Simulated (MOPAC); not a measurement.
# C6H14S2 (propyl disulfide) at PM6-DH+

Wanted: a structure relaxation of C6H14S2 (propyl disulfide). 

Program for the calculation: MOPAC 23.2.5.

20 further runs of the same task are left out: 2 that didn't finish, 18 set aside as unsound or not needed.

### Step 1. The structure to begin with

The species is C6H14S2 (22 atoms), meant as a singlet with charge 0. SMILES: `CCCSSCCC`. All atoms were displaced at random from a relaxed shape. The run starts from this shape.

Some bond lengths: C1–C2 1.509 Å, C2–C3 1.534 Å, C3–S4 1.870 Å, S4–S5 2.022 Å, S5–C6 1.834 Å, C6–C7 1.525 Å, C7–C8 1.497 Å, C1–H9 1.062 Å, C1–H10 1.084 Å, C1–H11 1.095 Å, C2–H12 1.109 Å, C2–H13 1.093 Å, C3–H14 1.083 Å, C3–H15 1.093 Å, C6–H16 1.079 Å, C6–H17 1.098 Å. Some angles: C1–C2–C3 110.8°, C2–C3–S4 109.2°, C3–S4–S5 100.7°, S4–S5–C6 102.8°, S5–C6–C7 113.1°, C6–C7–C8 111.9°, C1–C2–H12 111.7°, C1–C2–H13 111.8°, C3–C2–H12 108.0°, C3–C2–H13 108.1°.

### Step 2. A geometry optimisation at PM6-DH+

Input file input.mop:

```
PM6-DH+ CYCLES=300 EF DISP PRECISE BONDS GNORM=0.02 AUX(PRECISION=6) T=10M THREADS=1
propyl disulfide

C -1.530346 1 -3.660473 1 0.841398 1
C -1.808808 1 -2.315938 1 0.215061 1
C -1.076851 1 -1.200240 1 0.970923 1
S -1.486963 1 0.445880 1 0.183672 1
S -0.396799 1 1.696915 1 1.338478 1
C 1.172377 1 1.850904 1 0.401689 1
C 0.998964 1 2.541319 1 -0.947499 1
C 2.294178 1 2.650488 1 -1.689987 1
H -1.848480 1 -3.676512 1 1.854184 1
H -0.468887 1 -3.878647 1 0.805885 1
H -2.059846 1 -4.439292 1 0.283457 1
H -1.485109 1 -2.282213 1 -0.844834 1
H -2.876051 1 -2.082126 1 0.215401 1
H -0.002622 1 -1.322354 1 0.915987 1
H -1.398547 1 -1.136782 1 2.013110 1
H 1.828685 1 2.407395 1 1.052871 1
H 1.552267 1 0.828013 1 0.283281 1
H 0.228070 1 1.975713 1 -1.521682 1
H 0.571631 1 3.546898 1 -0.751421 1
H 3.032146 1 3.204156 1 -1.114527 1
H 2.690005 1 1.661117 1 -1.908253 1
H 2.143943 1 3.128797 1 -2.648092 1
```

The run is started by

```sh
$ mopac input.mop
```

What values should one expect? Wanted: total energy at the end; dipole moment; HOMO energy; LUMO energy; HOMO–LUMO gap; dispersion energy; heat of formation.

**Answer.** As computed:

At PM6-DH+:

| quantity | value |
| --- | --- |
| total energy at the end | -46.86576 Eh |
| dipole moment | 2.43 D |
| HOMO energy | -8.83 eV |
| LUMO energy | -0.84 eV |
| HOMO–LUMO gap | 7.99 eV |
| dispersion energy | -6.54 kJ/mol |
| heat of formation | -31.0 kcal/mol |

In words: At the final geometry: Some bond lengths: C1–C2 1.528 Å, C2–C3 1.525 Å, C3–S4 1.817 Å, S4–S5 2.045 Å, S5–C6 1.811 Å, C6–C7 1.523 Å, C7–C8 1.528 Å, C1–H9 1.096 Å, C1–H10 1.096 Å, C1–H11 1.096 Å, C2–H12 1.110 Å, C2–H13 1.111 Å, C3–H14 1.105 Å, C3–H15 1.106 Å, C6–H16 1.111 Å, C6–H17 1.105 Å. Some angles: C1–C2–C3 110.9°, C2–C3–S4 106.0°, C3–S4–S5 105.6°, S4–S5–C6 107.1°, S5–C6–C7 111.1°, C6–C7–C8 111.2°, C1–C2–H12 109.4°, C1–C2–H13 109.4°, C3–C2–H12 110.6°, C3–C2–H13 110.5°. The optimisation took 204 steps and changed the energy by -0.207 eV. The measured heat of formation at 298 K is -28.3 kcal/mol (CRC Handbook of Chemistry and Physics); the method is off by -2.7 kcal/mol.

**Sources of the measured values.**

CRC Handbook of Chemistry and Physics quotes, for the gas at 298.15 K: heat of formation -28.3 kcal/mol.

Cost: the MOPAC run behind this (22 atoms in its input) took 3.6 s of wall time on one thread of Arm Neoverse N1. The host was shared with other jobs, which can slow a run.
